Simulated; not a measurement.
# GePt (Pnma): projected density of states in Python

Wanted for GePt (Pnma): a projected density of states.

All numbers are computed with the Python package of the program. Level of theory: DFT PBE+D3(BJ) with three-body term, plane waves, PAW.

## (1) Starting point

The structure is orthorhombic, space group Pnma (No. 62). The conventional cell has a = 5.719 Å, b = 3.697 Å, c = 6.084 Å, α = 90.00°, β = 90.00°, γ = 90.00°. Ge (site symmetry m) has 6 Pt at 2.48 to 2.65 Å in its first shell of neighbours. Around Pt (site symmetry m) lie 6 Ge at 2.48 to 2.65 Å.

No structure file is read: the coordinates are typed or built in the script.

## (2) The script

File gept_pdos.py:

```python
'''Which atoms and shells make the states of GePt.'''

import dft as az
import matplotlib.pyplot as plt
import numpy as np

cell = (
    az.Lattice.from_parameters(5.719, 3.697, 6.084, alpha=90.0, beta=90.0, gamma=90.0)
    .atom('Ge', [0.185, 0.25, 0.59])
    .atom('Ge', [0.315, 0.75, 0.09])
    .atom('Ge', [0.685, 0.25, 0.91])
    .atom('Ge', [0.815, 0.75, 0.41])
    .atom('Pt', [0.9995, 0.25, 0.1908])
    .atom('Pt', [0.5005, 0.75, 0.6908])
    .atom('Pt', [0.4995, 0.25, 0.3092])
    .atom('Pt', [0.0005, 0.75, 0.8092])
)

calculation = cell.calculation()
calculation = calculation.functional('PBE', dispersion='d3bjatm')
calculation = calculation.basis(420)
calculation = calculation.kpoints(mesh=(5, 7, 5))
calculation = calculation.occupations('fermi_dirac')
calculation = calculation.scf(extra_bands=22)
calculation = calculation.density_of_states(projected=True, energy_step=0.05)
session = calculation.session()
planned = session.plan(threads=1)
res = planned.execute()
summary = res.report

dos = res.density_of_states()
energy = np.asarray(dos.energies_ev) - dos.fermi_ev
curves = {}
for site in res.projected_density_of_states().sites:
    for shell in site.shells:
        weight = sum(np.sum(curve.g_bin_mean_per_ev, axis=0) for curve in shell.curves)
        name = f'{site.species} {shell.label}'
        curves[name] = curves.get(name, 0) + weight

window = (energy > -10) & (energy < 6)
fig, ax = plt.subplots(figsize=(5.5, 3.5))
for name, g in curves.items():
    if g[window].max() > 0.05:
        ax.plot(energy[window], g[window], label=name, lw=1)
        print(f'{name:8s} peak {g[window].max():7.3f} states/eV at {energy[window][g[window].argmax()]:6.2f} eV')
ax.set(xlabel='E - E_F (eV)', ylabel='states/eV')
ax.legend(fontsize=7)
fig.tight_layout()
fig.savefig('pdos.png', dpi=100)
```

## (3) The input behind the calls

The package turns the script's settings into the engine's input:

```yaml
crystal:
  lattice:
    a: 5.719
    b: 3.697
    c: 6.084
    alpha: 90.0
    beta: 90.0
    gamma: 90.0
  atoms:
    - { symbol: Ge, position: [0.185, 0.25, 0.59] }
    - { symbol: Ge, position: [0.315, 0.75, 0.09] }
    - { symbol: Ge, position: [0.685, 0.25, 0.91] }
    - { symbol: Ge, position: [0.815, 0.75, 0.41] }
    - { symbol: Pt, position: [0.9995, 0.25, 0.1908] }
    - { symbol: Pt, position: [0.5005, 0.75, 0.6908] }
    - { symbol: Pt, position: [0.4995, 0.25, 0.3092] }
    - { symbol: Pt, position: [0.0005, 0.75, 0.8092] }
basis:
  ecutwfc: 420.0
kpoints:
  mp_grid:
    grid: [5, 7, 5]
hamiltonian:
  xc: pbe
  dispersion: d3bjatm
scf:
  n_extra_bands: 22
  occupations:
    method: fermi_dirac
output:
  dos:
    de: 0.05
    projected: true
```

## (4) Running it

On the command line:

```sh
> python gept_pdos.py
```

Output:

```text
Ge 4S    peak   5.811 states/eV at  -9.71 eV
Ge 4P    peak   2.784 states/eV at  -5.51 eV
Pt 6S    peak   0.974 states/eV at   5.94 eV
Pt 5D    peak  15.364 states/eV at  -3.16 eV
```

It took 7.3 s on 1 thread of AMD EPYC 9R45 (Zen 5), shared host; peak memory 0.68 GiB.

## (5) Size and end state of the run

The report of the run holds:

| item | value |
| --- | --- |
| SCF cycles in all | 6 |
| k-points solved | 36 |
| plane waves | 2527 |
| bands | 86 |
| valence electrons | 128 |
| free energy (eV) | -67279.66379 |
| Fermi level (eV) | 18.078 |
| lowest empty less highest filled level on the mesh, by band count (eV) | -1.339 |

## (6) Results

```
       quantity                                value
    free energy  -67279.6638 eV (-8409.9580 eV/atom)
gap on the mesh                                 none
```

What this shows: Filled and empty levels meet on the mesh: no gap at this level. The run is spin-unpolarised. The mesh is modest for a metal, so energies can be off by several to tens of meV an atom and pressures by half a GPa or more; differences at equal mesh fare better. Peaks are the largest values inside the energy window taken; deeper bands lie outside it. Spin-orbit coupling, which matters for elements this heavy, is left out. Curves are summed over the cell's atoms. Only shells that the potentials hold have channels, so projections don't add up to the total, least of all where a shell is missing (p of most metals); heights and places of peaks move with the mesh. The density of states is complete only as far up as bands were computed.
